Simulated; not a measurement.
# TiSe2O6: field gradients as cell or settings change, part 4 of 4

More tests of how the quadrupolar parameters of TiSe2O6 respond to changes of cell, atoms or settings. The cell is a COD entry. Its positions were relaxed in an earlier run. Planned: a check of algorithm with beta; a check of width; xy shear strain of -1 %; atom 5 (Se) moved by 0.05 Å.

DFT, PBE, plane-wave PAW, default files, scalar-relativistic, as far as a step names no other. The steps go on from the part before.

## (5) Atom 5 (Se) moved by 0.05 Å

Contents of input.yaml:

```yaml
crystal:
  lattice:
    - [4.741, 0.0, 0.0]
    - [0.0, 8.2554, 0.0]
    - [-2.3732738458, 0.0, 6.3240448562]
  atoms:
    - { symbol: Ti, position: [0.5, 0.0, 0.0] }
    - { symbol: Ti, position: [0.5, 0.5, 0.5] }
    - { symbol: Se, position: [0.1305170818, 0.1372423112, 0.3282433302] }
    - { symbol: Se, position: [0.8694829182, 0.6372423112, 0.1717566698] }
    - { symbol: Se, position: [0.8800292164, 0.8627576888, 0.6717566698] }
    - { symbol: Se, position: [0.1305170818, 0.3627576888, 0.8282433302] }
    - { symbol: O, position: [0.596086108, 0.5450602716, 0.2420138768] }
    - { symbol: O, position: [0.403913892, 0.0450602716, 0.2579861232] }
    - { symbol: O, position: [0.403913892, 0.4549397284, 0.7579861232] }
    - { symbol: O, position: [0.596086108, 0.9549397284, 0.7420138768] }
    - { symbol: O, position: [0.1676680073, 0.6562047559, 0.4066402006] }
    - { symbol: O, position: [0.8323319927, 0.1562047559, 0.0933597994] }
    - { symbol: O, position: [0.8323319927, 0.3437952441, 0.5933597994] }
    - { symbol: O, position: [0.1676680073, 0.8437952441, 0.9066402006] }
    - { symbol: O, position: [0.2375960942, 0.3374285904, 0.3332287742] }
    - { symbol: O, position: [0.7624039058, 0.8374285904, 0.1667712258] }
    - { symbol: O, position: [0.7624039058, 0.6625714096, 0.6667712258] }
    - { symbol: O, position: [0.2375960942, 0.1625714096, 0.8332287742] }
kpoints:
  mp_grid: { grid: [5, 3, 4] }
scf:
  occupations: { method: fermi_dirac, width: 0.02 }
hamiltonian:
  xc: pbe
  pseudopotentials: { kind: paw }
output:
  forces: true
  stress: true
  populations: true
  efg:
    quadrupole_moments_barn: { Ti: 0.247, O: -0.02558 }
    contact_densities: true
```

Run with:

```sh
$ dft run input.yaml --threads 1 --pin off --max-ram 3072MiB --backend cpu --events-out ev --progress --plain --runs-dir out
```

What it wrote:

```text
Warning: RAYON_NUM_THREADS=1 ignored (pool sized by the plan → 1); use --threads N
Engine: dft, aarch64-unknown-linux-gnu
Pseudopotentials: kind: paw
Pseudopotential: Ti, paw, valence charge 12, recommended cutoff 420 eV (normal), Ti.paw
Pseudopotential: Se, paw, valence charge 16, recommended cutoff 420 eV (normal), Se.paw
Pseudopotential: O, paw, valence charge 6, recommended cutoff 420 eV (normal), O.paw
Functional definition: PBE
  parameter kappa = 0.804
  parameter beta = 0.06672455060314922
  exchange = pbe_x(kappa = kappa, mu = beta*pi^2/3)
  correlation = pbe_c(beta = beta)
Crystal: 18 atoms, lattice volume = 247.516 Å³
Basis set: ecut = 420 eV, 4809 PW (Γ), exchange–correlation on 64×120×96 points (8 copies of the dense FFT grid, shifted against one another)
Bands: 98, of which v1, the nominal top of the filled ones, is band 80 counted from 1 (79 counted from 0)
Symmetry: 1 space group operations
Space group: P1 (ITA 1), of the structure as read, at distance tolerance 6.3e-5 Å
k-points: 31 of 60 (time reversal used)
Non-local potential: Ti, projectors of the file, l = 0: 3, l = 1: 2, l = 2: 3, l = 3: 1
Non-local potential: Se, projectors of the file, l = 0: 2, l = 1: 2, l = 2: 3, l = 3: 1
Non-local potential: O, projectors of the file, l = 0: 2, l = 1: 2, l = 2: 1
PAW form: soft (Blöchl's): semilocal exchange-correlation on the pseudo side does not see the compensation charge
PAW one-centre angular grid: Ti, 590 points (default); XC on 64 Gauss nodes
PAW one-centre angular grid: Se, 590 points (default); XC on 64 Gauss nodes
PAW one-centre angular grid: O, 110 points (default); XC on 64 Gauss nodes
Initial density: superposition of atomic densities (neutral atoms: chi_scale 0, normalization atom), corrected by the library's trained network
Initial wavefunctions: pseudopotential atomic-orbital guess
Functional: x = pbe(κ = 0.804, μ = 0.2195149727645171), c = pbe(β = 0.06672455060314922)
SCF iter   1: F=—  HF=-33682.230314 eV  |F-HF|=—  |Δ(HF+E_count)|=         —  Δρ=4.28e-3  dr2=5.98e-2  ethr=1.77e-3  ⟨swp⟩=6.0  Hψ=11772  notcnv=0
preconditioner: auto → Resta (q_TF=auto, 2.537 Å⁻¹)  ε∞=5.2  [insulator: Δε(μ)=2.652 eV  Ē_g=11.752 eV  σ=0.020 eV  W_gap=1.00  n_scr=70 (ndim 8)  ℏωp=24.1 eV  f_vac=0.125  D(μ)=0.00/eV (n_scr^D=0)  ε∞_Penn≈5.2]
SCF iter   2: F=—  HF=-33682.225357 eV  |F-HF|=—  |Δ(HF+E_count)|=   4.96e-3  Δρ=2.37e-3  dr2=9.53e-3  ethr=3.74e-5  ⟨swp⟩=3.1  Hψ=6175  notcnv=0  defer=372
SCF iter   3: F=—  HF=-33682.225081 eV  |F-HF|=—  |Δ(HF+E_count)|=   2.76e-4  Δρ=1.12e-3  dr2=2.85e-3  ethr=5.95e-6  ⟨swp⟩=2.0  Hψ=4650  notcnv=0  defer=372
SCF iter   4: F=—  HF=-33682.225537 eV  |F-HF|=—  |Δ(HF+E_count)|=   4.56e-4  Δρ=5.69e-4  dr2=9.50e-4  ethr=1.78e-6  ⟨swp⟩=2.6  Hψ=4848  notcnv=0  defer=372
SCF iter   5: F=—  HF=-33682.225579 eV  |F-HF|=—  |Δ(HF+E_count)|=   4.25e-5  Δρ=1.57e-4  dr2=1.04e-4  ethr=5.94e-7  ⟨swp⟩=2.0  Hψ=3800  notcnv=0  defer=372
SCF iter   6: F=—  HF=-33682.225617 eV  |F-HF|=—  |Δ(HF+E_count)|=   3.76e-5  Δρ=8.41e-5  dr2=2.32e-5  ethr=6.48e-8  ⟨swp⟩=2.0  Hψ=3906  notcnv=0  defer=372
SCF iter   7: F=—  HF=-33682.225640 eV  |F-HF|=—  |Δ(HF+E_count)|=   2.30e-5  Δρ=2.79e-5  dr2=2.81e-6  ethr=1.45e-8  ⟨swp⟩=2.0  Hψ=4077  notcnv=0  defer=372
SCF iter   8: F=—  HF=-33682.225642 eV  |F-HF|=—  |Δ(HF+E_count)|=   2.38e-6  Δρ=1.00e-5  dr2=3.09e-7  ethr=1.76e-9  ⟨swp⟩=2.0  Hψ=3906  notcnv=0  defer=372
SCF iter   9: F=-33682.225642 eV  HF=-33682.225643 eV  |F-HF|=3.31e-8  |Δ(HF+E_count)|=   2.34e-7  Δρ=5.94e-6  dr2=8.36e-8  ethr=6.25e-11  ⟨swp⟩=8.6  Hψ=12866  notcnv=0
SCF 1 converged in 9 iterations: F = -33682.225642 eV  dr2 = 8.36e-8
SCF converged after 9 iterations
Free energy (F): -33682.225642 eV
Harris-Foulkes:  -33682.225643 eV  (|F-HF|=3.31e-8)
Internal energy: -33682.225642 eV  (E = F + TS)
E sigma→0 (E₀):  -33682.225642 eV
Fermi energy:    6.641184 eV
--- Per-component energies (eV) ---
  E_band       = -2435.706061
  E_kinetic    = 3108.262297
  E_local      = -17985.432583  (includes V_loc(G=0)·N_el)
  E_nonlocal   = -1769.288034
  E_hartree    = 7945.230556
  E_xc         = -1490.094051
  E_vxc        = -1757.387805  (∫ρ·V_xc dr)
  E_paw        = -11652.287989  (= ΣΔE_a)
  E_vpaw       = 77.648779  (= ΣTr[D̂ρ^β])
  E_aug_tail   = 0.027197  (compensation charges beyond the density's cutoff)
  E_ewald      = -11838.643035
  E_smearing   = -0.000000  (= −TS)
  E_closure    = 0.000000  (closes the sum)
  Σ components = -33682.225642   (vs F -33682.225642, Δ=0.00e0)
--- Forces (eV/Å), atoms counted from 1 ---
  atom   1  Ti     0.36605638     0.11069520    -0.10322099
  atom   2  Ti     0.05165141     0.04764923     0.04234806
  atom   3  Se     0.00209817    -0.00341042     0.03114921
  atom   4  Se    -0.01182919    -0.02220183    -0.02644045
  atom   5  Se    -1.35933062    -0.01545718    -0.04330714
  atom   6  Se    -0.02744532     0.01866361     0.00644395
  atom   7  O     -0.00450151     0.00752580    -0.00325826
  atom   8  O      0.00663520    -0.01020192    -0.03108895
  atom   9  O      0.00952544    -0.00212160    -0.00939267
  atom  10  O      0.64319417    -0.25551321    -0.16464563
  atom  11  O     -0.02039021     0.02450212     0.00903158
  atom  12  O     -0.00020900     0.00605144     0.00591429
  atom  13  O      0.00954444    -0.02332884    -0.00325241
  atom  14  O      0.16547875    -0.14098406     0.31740840
  atom  15  O      0.00258924     0.00566544     0.00381886
  atom  16  O     -0.01232258    -0.00159192     0.02241654
  atom  17  O      0.18894035     0.27992732    -0.06022160
  atom  18  O     -0.00964872    -0.02572145     0.00632310
  max |Σ_I F_I| component: 1.48e-4 eV/Å
--- Stress (GPa, compression-positive) ---
        3.323589       0.255759       1.547276
        0.255759       4.152057      -0.137321
        1.547275      -0.137321       3.789639
  P = ⅓ Tr σ = 3.7551 GPa (37.551 kbar)
--- PAW observables at the nuclei: V_zz in 10²¹ V/m², potentials from the cell's mean, atoms counted from 1 ---
  atom   1  Ti V_zz =    +2.451688   η = 0.7326   by run symmetry: allowed   C_q = +14.6425 MHz
            electrostatic potential = -2523.594715 V   contact ρ = 56791.924047 e/Å³
  atom   2  Ti V_zz =    +2.664433   η = 0.6093   by run symmetry: allowed   C_q = +15.9132 MHz
            electrostatic potential = -2523.598409 V   contact ρ = 56791.909607 e/Å³
  atom   3  Se V_zz =   -32.805616   η = 0.0960   by run symmetry: allowed
            electrostatic potential = -4705.037511 V   contact ρ = 262906.795484 e/Å³
  atom   4  Se V_zz =   -32.870633   η = 0.0923   by run symmetry: allowed
            electrostatic potential = -4705.031307 V   contact ρ = 262906.826080 e/Å³
  atom   5  Se V_zz =   -32.383275   η = 0.1305   by run symmetry: allowed
            electrostatic potential = -4704.954910 V   contact ρ = 262908.251416 e/Å³
  atom   6  Se V_zz =   -32.822789   η = 0.0941   by run symmetry: allowed
            electrostatic potential = -4705.033969 V   contact ρ = 262906.855054 e/Å³
  atom   7  O  V_zz =   +13.442584   η = 0.1333   by run symmetry: allowed   C_q = -8.3145 MHz
            electrostatic potential = -621.138322 V   contact ρ = 2158.919495 e/Å³
  atom   8  O  V_zz =   +13.427538   η = 0.1337   by run symmetry: allowed   C_q = -8.3052 MHz
            electrostatic potential = -621.142439 V   contact ρ = 2158.926949 e/Å³
  atom   9  O  V_zz =   +13.417310   η = 0.1311   by run symmetry: allowed   C_q = -8.2989 MHz
            electrostatic potential = -621.137578 V   contact ρ = 2158.919601 e/Å³
  atom  10  O  V_zz =   +14.011267   η = 0.1214   by run symmetry: allowed   C_q = -8.6663 MHz
            electrostatic potential = -621.243054 V   contact ρ = 2159.130630 e/Å³
  atom  11  O  V_zz =   +13.221386   η = 0.1481   by run symmetry: allowed   C_q = -8.1777 MHz
            electrostatic potential = -621.149378 V   contact ρ = 2159.351740 e/Å³
  atom  12  O  V_zz =   +13.245353   η = 0.1498   by run symmetry: allowed   C_q = -8.1925 MHz
            electrostatic potential = -621.161711 V   contact ρ = 2159.359125 e/Å³
  atom  13  O  V_zz =   +13.275039   η = 0.1418   by run symmetry: allowed   C_q = -8.2109 MHz
            electrostatic potential = -621.161798 V   contact ρ = 2159.349801 e/Å³
  atom  14  O  V_zz =   +13.012625   η = 0.1343   by run symmetry: allowed   C_q = -8.0486 MHz
            electrostatic potential = -621.038048 V   contact ρ = 2159.275886 e/Å³
  atom  15  O  V_zz =   +13.204604   η = 0.1062   by run symmetry: allowed   C_q = -8.1673 MHz
            electrostatic potential = -621.028097 V   contact ρ = 2158.590130 e/Å³
  atom  16  O  V_zz =   +13.188439   η = 0.1067   by run symmetry: allowed   C_q = -8.1573 MHz
            electrostatic potential = -621.021284 V   contact ρ = 2158.582239 e/Å³
  atom  17  O  V_zz =   +13.421904   η = 0.0916   by run symmetry: allowed   C_q = -8.3017 MHz
            electrostatic potential = -621.034188 V   contact ρ = 2158.688731 e/Å³
  atom  18  O  V_zz =   +13.187360   η = 0.1120   by run symmetry: allowed   C_q = -8.1567 MHz
            electrostatic potential = -621.019975 V   contact ρ = 2158.586473 e/Å³
--- Band table (eV; the first three rows and the last of 31) ---
  k-point 0: bands = ["-51.2344", "-51.2284", "-43.6613", "-43.6542", "-43.6051", "-43.6019", "-43.5986", "-43.5981", "-43.5953", "-43.5917", "-43.5347", "-43.5331", "-43.4773", "-43.4769", "-43.4741", "-43.4705", "-43.4699", "-43.4669", "-43.4633", "-43.4161", "-43.4131", "-43.4095", "-27.5932", "-27.5850", "-27.4822", "-27.4672", "-27.4328", "-27.4290", "-14.9380", "-14.5390", "-14.5114", "-14.4488", "-12.4133", "-12.0520", "-12.0192", "-11.9272", "-11.8848", "-11.8028", "-11.7713", "-11.6445", "-5.3330", "-5.2671", "-4.8414", "-4.6781", "-0.7389", "-0.6992", "-0.3970", "-0.3833", "-0.0713", "-0.0102", "0.2922", "0.3595", "0.5995", "0.6973", "0.8047", "1.7866", "1.9652", "2.1874", "2.4428", "2.7070", "2.8800", "3.0234", "3.1443", "3.2174", "3.4990", "3.5669", "3.6758", "3.8442", "3.9303", "4.1171", "4.3977", "4.5091", "4.5550", "4.6013", "4.6345", "4.6823", "4.8260", "5.0244", "5.2580", "5.2928", "7.9133", "8.3316", "8.4470", "8.5217", "8.6502", "8.8247", "9.8209", "9.9432", "10.1717", "10.3054", "10.9622", "11.1157", "11.1550", "11.2220", "11.5102", "11.9835", "12.2420", "12.6630"]
  k-point 1: bands = ["-51.2344", "-51.2284", "-43.6613", "-43.6542", "-43.6051", "-43.6019", "-43.5986", "-43.5981", "-43.5953", "-43.5917", "-43.5347", "-43.5331", "-43.4773", "-43.4769", "-43.4741", "-43.4705", "-43.4699", "-43.4669", "-43.4633", "-43.4161", "-43.4131", "-43.4095", "-27.5932", "-27.5850", "-27.4822", "-27.4672", "-27.4328", "-27.4290", "-14.8777", "-14.5569", "-14.5322", "-14.4883", "-12.3334", "-12.0450", "-12.0090", "-11.9318", "-11.8997", "-11.8209", "-11.8079", "-11.6639", "-5.2527", "-5.2021", "-4.8868", "-4.7722", "-0.6734", "-0.6245", "-0.4121", "-0.2370", "-0.0629", "-0.0185", "0.0780", "0.5102", "0.5484", "0.7169", "0.8646", "1.3976", "2.0198", "2.1840", "2.4515", "2.6662", "2.8736", "3.1457", "3.1681", "3.4120", "3.4614", "3.4865", "3.6781", "3.7753", "3.8924", "4.0206", "4.3538", "4.4171", "4.4737", "4.5196", "4.6217", "4.7889", "4.9748", "5.1071", "5.1704", "5.3508", "8.0655", "8.3740", "8.5105", "8.5235", "8.6293", "8.7314", "9.7866", "9.8644", "10.2993", "10.3396", "10.8875", "11.1061", "11.1735", "11.2430", "11.5426", "11.8075", "12.2184", "12.5447"]
  k-point 2: bands = ["-51.2344", "-51.2284", "-43.6613", "-43.6542", "-43.6051", "-43.6019", "-43.5986", "-43.5981", "-43.5953", "-43.5917", "-43.5347", "-43.5331", "-43.4773", "-43.4769", "-43.4741", "-43.4705", "-43.4699", "-43.4669", "-43.4633", "-43.4161", "-43.4131", "-43.4095", "-27.5932", "-27.5850", "-27.4822", "-27.4672", "-27.4328", "-27.4291", "-14.7340", "-14.7095", "-14.5316", "-14.4970", "-12.1683", "-12.1487", "-11.9835", "-11.9298", "-11.9024", "-11.8569", "-11.8340", "-11.6853", "-5.1208", "-5.0954", "-4.9580", "-4.9333", "-0.5842", "-0.5422", "-0.3506", "-0.3169", "-0.0509", "-0.0092", "0.3163", "0.3262", "0.5797", "0.5904", "1.0127", "1.0481", "2.1190", "2.1304", "2.5736", "2.6027", "2.8183", "2.8512", "3.4045", "3.4344", "3.4484", "3.4645", "3.8338", "3.8662", "3.9765", "3.9966", "4.1318", "4.2025", "4.5070", "4.5211", "4.5850", "4.6320", "5.1024", "5.1585", "5.2869", "5.3177", "8.3224", "8.3494", "8.4486", "8.4606", "8.6962", "8.7068", "9.7615", "9.7760", "10.5064", "10.5608", "10.7560", "10.7927", "11.1982", "11.2206", "11.6126", "11.7542", "12.2913", "12.3619"]
  k-point 30: bands = ["-51.2344", "-51.2283", "-43.6613", "-43.6543", "-43.6051", "-43.6019", "-43.5986", "-43.5981", "-43.5953", "-43.5917", "-43.5347", "-43.5331", "-43.4773", "-43.4769", "-43.4741", "-43.4705", "-43.4699", "-43.4669", "-43.4633", "-43.4161", "-43.4131", "-43.4095", "-27.5931", "-27.5849", "-27.4826", "-27.4675", "-27.4339", "-27.4299", "-14.6658", "-14.5998", "-14.5088", "-14.4554", "-12.3239", "-12.2119", "-12.0400", "-11.9851", "-11.9648", "-11.8595", "-11.8010", "-11.7022", "-5.3322", "-5.2404", "-4.9039", "-4.7912", "-0.7530", "-0.6549", "-0.3576", "-0.3222", "0.0394", "0.2092", "0.2976", "0.4427", "0.5344", "0.6513", "1.1486", "1.3664", "2.3015", "2.4450", "2.6207", "2.7012", "2.8679", "3.1019", "3.2525", "3.3416", "3.5014", "3.6608", "3.7818", "3.8915", "3.9843", "4.0803", "4.2424", "4.3003", "4.3767", "4.4739", "4.6154", "4.7330", "4.7713", "4.8843", "5.0030", "5.0765", "8.0753", "8.0951", "8.5407", "8.5698", "8.8354", "8.8928", "9.7827", "9.9738", "10.3963", "10.4897", "10.7333", "10.8847", "11.0347", "11.1738", "11.5768", "11.7593", "12.1571", "12.3643"]
--- Löwdin populations: 18 sites ---
  site symbol       q [e]
     0     Ti     10.6591
     1     Ti     10.6583
     2     Se     14.3551
     3     Se     14.3550
     4     Se     14.3637
     5     Se     14.3548
     6      O      6.6954
     7      O      6.6958
     8      O      6.6955
     9      O      6.6966
    10      O      6.6832
    11      O      6.6818
    12      O      6.6827
    13      O      6.6766
    14      O      6.6801
    15      O      6.6805
    16      O      6.6770
    17      O      6.6802
  spilling = 0.006429 (of n_electrons = 160.000000)
```

Wall time 2 min (1 thread of an Arm CPU, shared host); peak memory 0.81 GiB.

The run ends with gap on the mesh 2.56 eV, largest force 1.360 eV/Å, pressure 3.8 GPa.

Against step 1 (V_zz in 10²¹ V/m²; 12 of 18 rows, with the four largest changes of size):

```
site  atoms  V_zz, PBE relaxed  V_zz, moved  η, PBE relaxed  η, moved
  Ti      1               2.62         2.45            0.61      0.73
  Ti      2               2.62         2.66            0.61      0.61
  Se      3              -32.8        -32.8            0.09      0.10
  Se      4              -32.8        -32.9            0.09      0.09
  Se      5              -32.8        -32.4            0.09      0.13
  Se      6              -32.8        -32.8            0.09      0.09
  O7      7              13.43        13.44            0.13      0.13
  O7      8              13.43        13.43            0.13      0.13
  O7      9              13.43        13.42            0.13      0.13
  O7     10              13.43        14.01            0.13      0.12
 O11     14              13.25        13.01            0.14      0.13
 O15     17              13.18        13.42            0.11      0.09
```

The sizes of the gradients above 0.15 moved by 0.1 % in the median, 7 % at the site that moves most (small gradients counted from 0.15; Ti, 2.62 to 2.45).

## (6) Spectra that follow from step 5

These are for the changed cell of step 5 (atom 5 (Se) moved by 0.05 Å, ions not relaxed; gap on the mesh 2.56 eV, largest force 1.360 eV/Å, pressure 3.8 GPa).

¹⁷O (I = 5/2, Q = -25.58 mb) at 9.40 T, Larmor frequency 54.3 MHz. Second-order quadrupolar shifts of the central transition; chemical shifts are not computed, so all sites share one zero.

```
site  count  C_Q (MHz)     η  ν_Q (MHz)  δ_QIS (ppm)
  O7      1      -8.31  0.13       1.25       -141.6
  O8      1      -8.31  0.13       1.25       -141.3
  O9      1      -8.30  0.13       1.24       -141.1
 O10      1      -8.67  0.12       1.30       -153.7
 O11      1      -8.18  0.15       1.23       -137.2
 O12      1      -8.19  0.15       1.23       -137.7
 O13      1      -8.21  0.14       1.23       -138.2
 O14      1      -8.05  0.13       1.21       -132.7
 O15      1      -8.17  0.11       1.23       -136.4
 O16      1      -8.16  0.11       1.22       -136.0
```

¹⁷O central transition, under fast magic-angle spinning:

(kHz, intensity): (-21.5, 0), (-20.3, 1), (-19.1, 2), (-17.8, 6), (-16.6, 7), (-15.4, 8), (-14.2, 9), (-13.0, 18), (-11.8, 61), (-10.6, 75), (-9.4, 54), (-8.2, 50), (-7.0, 50), (-5.8, 54), (-4.6, 68), (-3.4, 100), (-2.2, 49), (-1.0, 0)

## (7) Summary of results

The summary covers parts 1 to 4.

| quantity | value |
| --- | --- |
| state (step 1) | gap on the mesh 2.58 eV, largest force 0.023 eV/Å, pressure 4.1 GPa |
| V_zz by site, step 1 (10²¹ V/m²) | Ti 2.62, Se -32.8, O7 13.43, O11 13.25, O15 13.18 |
| largest C_Q in size, step 1 | 15.7 MHz, ⁴⁹Ti at Ti |
| step 2 (scf.mixing.algorithm = msr1, scf.mixing.beta = 0.3) against step 1 | less than 0.1 % at any site |
| step 3 (scf.occupations.width = 0.1) against step 1 | less than 0.1 % at any site |
| step 4 (xy shear strain of -1 %) against step 1 | 0.7 % in the median, 6 % at the site that moves most (small gradients counted from 0.15; Ti, 2.62 to 2.78), with a change of sign at Ti |
| step 5 (atom 5 (Se) moved by 0.05 Å) against step 1 | 0.1 % in the median, 7 % at the site that moves most (small gradients counted from 0.15; Ti, 2.62 to 2.45) |

In words: The largest gradient sits at Se (3 O at 1.71–1.73 Å). Against step 1, step 4 (xy shear strain of -1 %) moves the gradients by up to 6 % in size at the worst site (0.7 % in the median). Against step 1, step 5 (atom 5 (Se) moved by 0.05 Å) moves the gradients by up to 7 % at the worst site (0.1 % in the median). For step 5: at 9.40 T the ¹⁷O line of the largest coupling listed spans about 19 kHz under magic-angle spinning and 48 kHz static, from the quadrupolar part alone (no shift anisotropy).

These are semilocal Kohn-Sham gaps, which aren't the measured quantity. Such gaps usually fall short of the measured ones.

Hardware for the timed run behind this: one thread of Arm Neoverse V2. The machine was shared with other jobs. The program was a development build.
